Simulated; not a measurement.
**H₆OSSiSn: a spread of methods and bases**

Aim: run H₆OSSiSn under a spread of inputs, and see what each costs and gives.

The runs use an electronic-structure code, Gaussian basis; the settings change from run to run.

**1. The relaxed structure**

An earlier PBE0-D4 in a triple-zeta def2 set relaxation fixed the geometry. Sn takes a core potential in def2 sets; no spin-orbit term is included.

SMILES `O[SiH](S)[SnH3]`, 10 atoms, charge 0, spin multiplicity 1.

Atoms are counted from 1 here; the program's logs count them from 0.

Bond lengths: O1–Si2 1.650 Å, O1–H5 0.959 Å, Si2–S3 2.126 Å, Si2–Sn4 2.571 Å, Si2–H6 1.488 Å, S3–H7 1.344 Å, Sn4–H8 1.713 Å, Sn4–H9 1.706 Å, Sn4–H10 1.709 Å. Angles: Si2–O1–H5 117.5°, O1–Si2–S3 109.1°, O1–Si2–Sn4 111.1°, O1–Si2–H6 111.5°, S3–Si2–Sn4 110.5°, S3–Si2–H6 102.9°, Sn4–Si2–H6 111.4°, Si2–S3–H7 95.1°, Si2–Sn4–H8 111.5°, Si2–Sn4–H9 111.4°, Si2–Sn4–H10 109.7°, H8–Sn4–H9 108.1°, H8–Sn4–H10 107.6°, H9–Sn4–H10 108.4°.

**2. RPA/def2-TZVPD**

Set apart from the defaults: finite nuclei.

in.yaml

```yaml
crystal:
  periodic: [false, false, false]
  atoms:
    - {symbol: O, position_ang: [-0.457772, 1.129208, -1.743629]}
    - {symbol: Si, position_ang: [-0.004977, 1.034135, -0.160329]}
    - {symbol: S, position_ang: [2.054295, 1.534595, 0.005146]}
    - {symbol: Sn, position_ang: [-0.441056, -1.315654, 0.788192]}
    - {symbol: H, position_ang: [-1.287036, 0.716556, -1.992301]}
    - {symbol: H, position_ang: [-0.669505, 2.081749, 0.660442]}
    - {symbol: H, position_ang: [2.498740, 0.399851, -0.561134]}
    - {symbol: H, position_ang: [-1.940078, -1.943245, 0.246388]}
    - {symbol: H, position_ang: [-0.456313, -1.304236, 2.494225]}
    - {symbol: H, position_ang: [0.786901, -2.383958, 0.266002]}
basis:
  gaussian: {orbitals: def2-TZVPD, nuclear_model: gaussian}
hamiltonian: {xc: {name: HF}}
correlation: {method: rpa}
```

Started as:

```
dft run in.yaml --threads 4 --pin off --events-out ev --progress --plain --max-ram 10444MiB
```

Log:

```text
Functional definition: HF
  name "HF"
  cite "Fock, Z. Phys. 61, 126 (1930) doi:10.1007/BF01340294"
  parent pbe
  exchange = exact_x
  correlation = 0
1756 factors; integrals over basis functions are off by at most 1.2e-3 eV
mean field evaluation 1: about -26617.2126 eV, gradient 3.8e1 eV
mean field evaluation 2: about -26617.3050 eV, gradient 3.8e1 eV
mean field evaluation 4: about -26620.5609 eV, gradient 3.5e0 eV
mean field evaluation 8: about -26620.6276 eV, gradient 2.6e-1 eV
mean field -26620.62807556 eV, -978.2900376672 hartree, gradient 1.6e-6 eV, S^2 0.000000; 0 other end points of the search recorded, 0 dependent functions left out
15 core orbitals not correlated: weight in the atoms' cores, before any rotation towards them, 1.000 or more for the frozen orbitals, at most 0.000 for the correlated occupied ones
reference -26620.62807556 eV, -978.2900376672 hartree; 18, 18 occupied and 206, 206 virtual orbitals, 1756 factors
Total energy: -26647.57114593 eV, -979.2801772405 hartree
```

Run time: 2.8 s. Hardware: 4 threads of AMD EPYC 9R45, shared host; peak memory 0.74 GiB.

**3. rPW86-PBE/def2-TZVPP**

This run has charge +1, multiplicity 2, finite nuclei, D3(BJ) with three-body dispersion.

in.yaml, as its differences from that of step 2:

```diff
@@ -14,4 +14,6 @@
 basis:
-  gaussian: {orbitals: def2-TZVPD, nuclear_model: gaussian}
-hamiltonian: {xc: {name: HF}}
-correlation: {method: rpa}
+  gaussian: {orbitals: def2-TZVPP, nuclear_model: gaussian}
+total_charge: 1
+magnetization: {spin_polarized: true, initial_magnetization: 1}
+hamiltonian: {xc: {name: rPW86-PBE}, dispersion: d3bjatm}
+output: {forces: true}
```

The command is unchanged.

Log, shortened:

```text
Functional definition: rPW86-PBE
  name "rPW86-PBE"
  cite "Murray, Lee & Langreth, J. Chem. Theory Comput. 5, 2754 (2009) doi:10.1021/ct900365q"
  cite "Perdew, Burke & Ernzerhof, Phys. Rev. Lett. 77, 3865 (1996) doi:10.1103/PhysRevLett.77.3865"
  parent pbe
[...]
1465 factors; their error is unknown
[...]
mean field -26711.27817771 eV, -981.6213674762 hartree, gradient 8.1e-5 eV, S^2 0.752737; 4 other end points of the search recorded, 0 dependent functions left out
[...]
reference -26711.27831536 eV, -981.6213725347 hartree; 33, 32 occupied and 216, 217 virtual orbitals, 1465 factors
Total energy: -26711.53987502 eV, -981.6309846751 hartree
Atom 0 at    -0.457772     1.129208    -1.743629 Å, force     0.444706    -0.234623     0.263832 eV/Å
Atom 1 at    -0.004977     1.034135    -0.160329 Å, force    -0.126785     1.768568    -0.519704 eV/Å
Atom 2 at     2.054295     1.534595     0.005146 Å, force     0.271376    -0.155832     0.526550 eV/Å
Atom 3 at    -0.441056    -1.315654     0.788192 Å, force    -0.097920    -1.757503     0.857105 eV/Å
Atom 4 at    -1.287036     0.716556    -1.992301 Å, force    -0.608661    -0.185433    -0.418161 eV/Å
Atom 5 at    -0.669505     2.081749     0.660442 Å, force    -0.198171    -0.162555     0.094346 eV/Å
Atom 6 at     2.498740     0.399851    -0.561134 Å, force     0.206478    -0.132370    -0.434020 eV/Å
Atom 7 at    -1.940078    -1.943245     0.246388 Å, force    -0.183003     0.349809    -0.278562 eV/Å
Atom 8 at    -0.456313    -1.304236     2.494225 Å, force     0.062261     0.334609     0.111135 eV/Å
Atom 9 at     0.786901    -2.383958     0.266002 Å, force     0.229719     0.175329    -0.202522 eV/Å
Dipole moment:     0.066339     0.280297    -0.220121 e Å
```

Run time: 6 s. Hardware: 4 threads of AMD EPYC 9R45, shared host; peak memory 0.65 GiB.

Largest force 1.958 eV/Å, ⟨S²⟩ 0.753.

**4. RPBE/def2-SVP**

This run has atoms shaken by 0.15 Å, finite nuclei, D3(BJ) dispersion, high accuracy.

in.yaml

```yaml
crystal:
  periodic: [false, false, false]
  atoms:
    - {symbol: O, position_ang: [-0.401338, 1.288341, -1.652508]}
    - {symbol: Si, position_ang: [-0.063303, 1.152236, -0.023297]}
    - {symbol: S, position_ang: [2.086994, 1.639705, -0.030852]}
    - {symbol: Sn, position_ang: [-0.513810, -1.121050, 0.778360]}
    - {symbol: H, position_ang: [-1.474365, 0.562641, -1.865196]}
    - {symbol: H, position_ang: [-0.692141, 1.939747, 0.457175]}
    - {symbol: H, position_ang: [2.633226, 0.105242, -0.511879]}
    - {symbol: H, position_ang: [-1.951694, -2.064065, 0.212487]}
    - {symbol: H, position_ang: [-0.414389, -1.309016, 2.309775]}
    - {symbol: H, position_ang: [0.618857, -2.148648, 0.361630]}
basis:
  gaussian: {orbitals: def2-SVP, nuclear_model: gaussian}
hamiltonian: {xc: {name: RPBE}, dispersion: d3bj}
accuracy: high
output: {forces: true}
```

The command is unchanged.

Log, shortened:

```text
Functional definition: RPBE
  name "RPBE"
  cite "Hammer, Hansen & Nørskov, Phys. Rev. B 59, 7413 (1999) doi:10.1103/PhysRevB.59.7413"
  cite "Perdew, Burke & Ernzerhof, Phys. Rev. Lett. 77, 3865 (1996) doi:10.1103/PhysRevLett.77.3865"
[...]
2436 factors; integrals over basis functions are off by at most 8.6e-9 eV
[...]
mean field -26677.16980477 eV, -980.3679078903 hartree, gradient 3.1e-8 eV, S^2 0.000000; 0 other end points of the search recorded, 0 dependent functions left out
[...]
reference -26677.16980903 eV, -980.3679080465 hartree; 33, 33 occupied and 73, 73 virtual orbitals, 2436 factors
Total energy: -26679.00121988 eV, -980.4352111541 hartree
Atom 0 at    -0.401338     1.288341    -1.652508 Å, force    -4.373883    -3.109908    -2.214826 eV/Å
Atom 1 at    -0.063303     1.152236    -0.023297 Å, force     9.477539   -10.264192    -7.377700 eV/Å
Atom 2 at     2.086994     1.639705    -0.030852 Å, force     0.522174    -3.128246    -0.481470 eV/Å
Atom 3 at    -0.513810    -1.121050     0.778360 Å, force    -2.244625     0.063491    -2.204346 eV/Å
Atom 4 at    -1.474365     0.562641    -1.865196 Å, force     4.110391     2.848944     0.839012 eV/Å
Atom 5 at    -0.692141     1.939747     0.457175 Å, force    -8.498605    11.455229     7.708567 eV/Å
Atom 6 at     2.633226     0.105242    -0.511879 Å, force    -1.344031     3.143617     0.982623 eV/Å
Atom 7 at    -1.951694    -2.064065     0.212487 Å, force     0.410647     0.705441     0.191997 eV/Å
Atom 8 at    -0.414389    -1.309016     2.309775 Å, force    -0.069038    -0.214318     3.553530 eV/Å
Atom 9 at     0.618857    -2.148648     0.361630 Å, force     2.009431    -1.500057    -0.997385 eV/Å
Dipole moment:    -0.282455    -0.133768     0.076122 e Å
```

Run time: 2 s. Hardware: 4 threads of AMD EPYC 9R45, shared host; peak memory 0.33 GiB.

Largest force 16.213 eV/Å, dipole 1.55 D.

**5. rPW86-PBE/ANO-RCC-VTZP**

Set apart from the defaults: coordinates scaled by 1.12, D3(BJ) with three-body dispersion, high accuracy, the search for lower states set to full.

in.yaml

```yaml
crystal:
  periodic: [false, false, false]
  atoms:
    - {symbol: O, position_ang: [-0.512705, 1.264713, -1.952865]}
    - {symbol: Si, position_ang: [-0.005574, 1.158232, -0.179569]}
    - {symbol: S, position_ang: [2.300810, 1.718747, 0.005764]}
    - {symbol: Sn, position_ang: [-0.493983, -1.473533, 0.882775]}
    - {symbol: H, position_ang: [-1.441480, 0.802543, -2.231378]}
    - {symbol: H, position_ang: [-0.749845, 2.331559, 0.739695]}
    - {symbol: H, position_ang: [2.798589, 0.447833, -0.628470]}
    - {symbol: H, position_ang: [-2.172887, -2.176434, 0.275955]}
    - {symbol: H, position_ang: [-0.511070, -1.460745, 2.793532]}
    - {symbol: H, position_ang: [0.881329, -2.670033, 0.297922]}
basis:
  gaussian: {orbitals: ANO-RCC-VTZP}
hamiltonian: {xc: {name: rPW86-PBE}, dispersion: d3bjatm}
accuracy: high
scf: {lower_state_search: full}
output: {forces: true}
```

Launched as before.

Log, shortened:

```text
Functional definition: rPW86-PBE
  name "rPW86-PBE"
  cite "Murray, Lee & Langreth, J. Chem. Theory Comput. 5, 2754 (2009) doi:10.1021/ct900365q"
  cite "Perdew, Burke & Ernzerhof, Phys. Rev. Lett. 77, 3865 (1996) doi:10.1103/PhysRevLett.77.3865"
  parent pbe
[...]
4733 factors; integrals over basis functions are off by at most 5.2e-9 eV
[...]
mean field -189042.45380888 eV, -6947.1820398989 hartree, gradient 2.3e-8 eV, S^2 0.000000; 0 other end points of the search recorded, 0 dependent functions left out
[...]
reference -189042.45383293 eV, -6947.1820407826 hartree; 47, 47 occupied and 203, 203 virtual orbitals, 4733 factors
Total energy: -189042.70006480 eV, -6947.1910896370 hartree
Relativity: scalar
Atom 0 at    -0.512705     1.264713    -1.952865 Å, force    -1.939240    -1.384361     1.423393 eV/Å
Atom 1 at    -0.005574     1.158232    -0.179569 Å, force    -0.170158     0.574491    -0.929552 eV/Å
Atom 2 at     2.300810     1.718747     0.005764 Å, force    -1.055003    -2.490508    -1.252173 eV/Å
Atom 3 at    -0.493983    -1.473533     0.882775 Å, force    -0.015928    -0.495045     0.128860 eV/Å
Atom 4 at    -1.441480     0.802543    -2.231378 Å, force     3.005155     1.405835     1.284396 eV/Å
Atom 5 at    -0.749845     2.331559     0.739695 Å, force     0.859370    -1.260412    -1.110245 eV/Å
Atom 6 at     2.798589     0.447833    -0.628470 Å, force    -0.924755     2.092917     1.040036 eV/Å
Atom 7 at    -2.172887    -2.176434     0.275955 Å, force     1.333618     0.578073     0.476971 eV/Å
Atom 8 at    -0.511070    -1.460745     2.793532 Å, force     0.014724     0.005682    -1.535101 eV/Å
Atom 9 at     0.881329    -2.670033     0.297922 Å, force    -1.107782     0.973328     0.473415 eV/Å
Dipole moment:    -0.287225    -0.223867     0.041265 e Å
```

It took 2 min on 4 threads of AMD EPYC 9R45, shared host; peak memory 2.3 GiB.

Largest force 3.558 eV/Å, dipole 1.76 D.

**6. BLYP/ANO-RCC-VTZP**

Set apart from the defaults: D4 dispersion, high accuracy.

in.yaml

```yaml
crystal:
  periodic: [false, false, false]
  atoms:
    - {symbol: O, position_ang: [-0.457772, 1.129208, -1.743629]}
    - {symbol: Si, position_ang: [-0.004977, 1.034135, -0.160329]}
    - {symbol: S, position_ang: [2.054295, 1.534595, 0.005146]}
    - {symbol: Sn, position_ang: [-0.441056, -1.315654, 0.788192]}
    - {symbol: H, position_ang: [-1.287036, 0.716556, -1.992301]}
    - {symbol: H, position_ang: [-0.669505, 2.081749, 0.660442]}
    - {symbol: H, position_ang: [2.498740, 0.399851, -0.561134]}
    - {symbol: H, position_ang: [-1.940078, -1.943245, 0.246388]}
    - {symbol: H, position_ang: [-0.456313, -1.304236, 2.494225]}
    - {symbol: H, position_ang: [0.786901, -2.383958, 0.266002]}
basis:
  gaussian: {orbitals: ANO-RCC-VTZP}
hamiltonian: {xc: {name: BLYP}, dispersion: d4}
accuracy: high
output: {forces: true}
```

The command is unchanged.

Log, shortened:

```text
Functional definition: BLYP
  name "BLYP"
  cite "Becke, Phys. Rev. A 38, 3098 (1988) doi:10.1103/PhysRevA.38.3098"
  cite "Lee, Yang & Parr, Phys. Rev. B 37, 785 (1988) doi:10.1103/PhysRevB.37.785"
[...]
4723 factors; integrals over basis functions are off by at most 5.1e-9 eV
[...]
mean field -188985.38613081 eV, -6945.0848414118 hartree, gradient 6.6e-8 eV, S^2 0.000000; 0 other end points of the search recorded, 0 dependent functions left out
[...]
reference -188985.38620250 eV, -6945.0848440461 hartree; 47, 47 occupied and 203, 203 virtual orbitals, 4723 factors
Total energy: -188985.93874345 eV, -6945.1051495516 hartree
Relativity: scalar
Atom 0 at    -0.457772     1.129208    -1.743629 Å, force     0.170979     0.262695    -0.669696 eV/Å
Atom 1 at    -0.004977     1.034135    -0.160329 Å, force    -0.138246     0.015270     0.698033 eV/Å
Atom 2 at     2.054295     1.534595     0.005146 Å, force     0.386733     0.367689     0.132438 eV/Å
Atom 3 at    -0.441056    -1.315654     0.788192 Å, force    -0.021126    -0.022648     0.005279 eV/Å
Atom 4 at    -1.287036     0.716556    -1.992301 Å, force    -0.440867    -0.209735    -0.199397 eV/Å
Atom 5 at    -0.669505     2.081749     0.660442 Å, force    -0.028492     0.078349     0.040178 eV/Å
Atom 6 at     2.498740     0.399851    -0.561134 Å, force     0.118565    -0.231577    -0.113797 eV/Å
Atom 7 at    -1.940078    -1.943245     0.246388 Å, force    -0.204397    -0.098989    -0.066197 eV/Å
Atom 8 at    -0.456313    -1.304236     2.494225 Å, force    -0.003763    -0.010961     0.239343 eV/Å
Atom 9 at     0.786901    -2.383958     0.266002 Å, force     0.160615    -0.150094    -0.066183 eV/Å
Dipole moment:    -0.252987    -0.184219    -0.064004 e Å
```

Wall time 1.9 min (4 threads of AMD EPYC 9R45, shared host); peak memory 2.2 GiB.

Largest force 0.739 eV/Å, dipole 1.53 D.

(Part 1 of 2 ends here.)
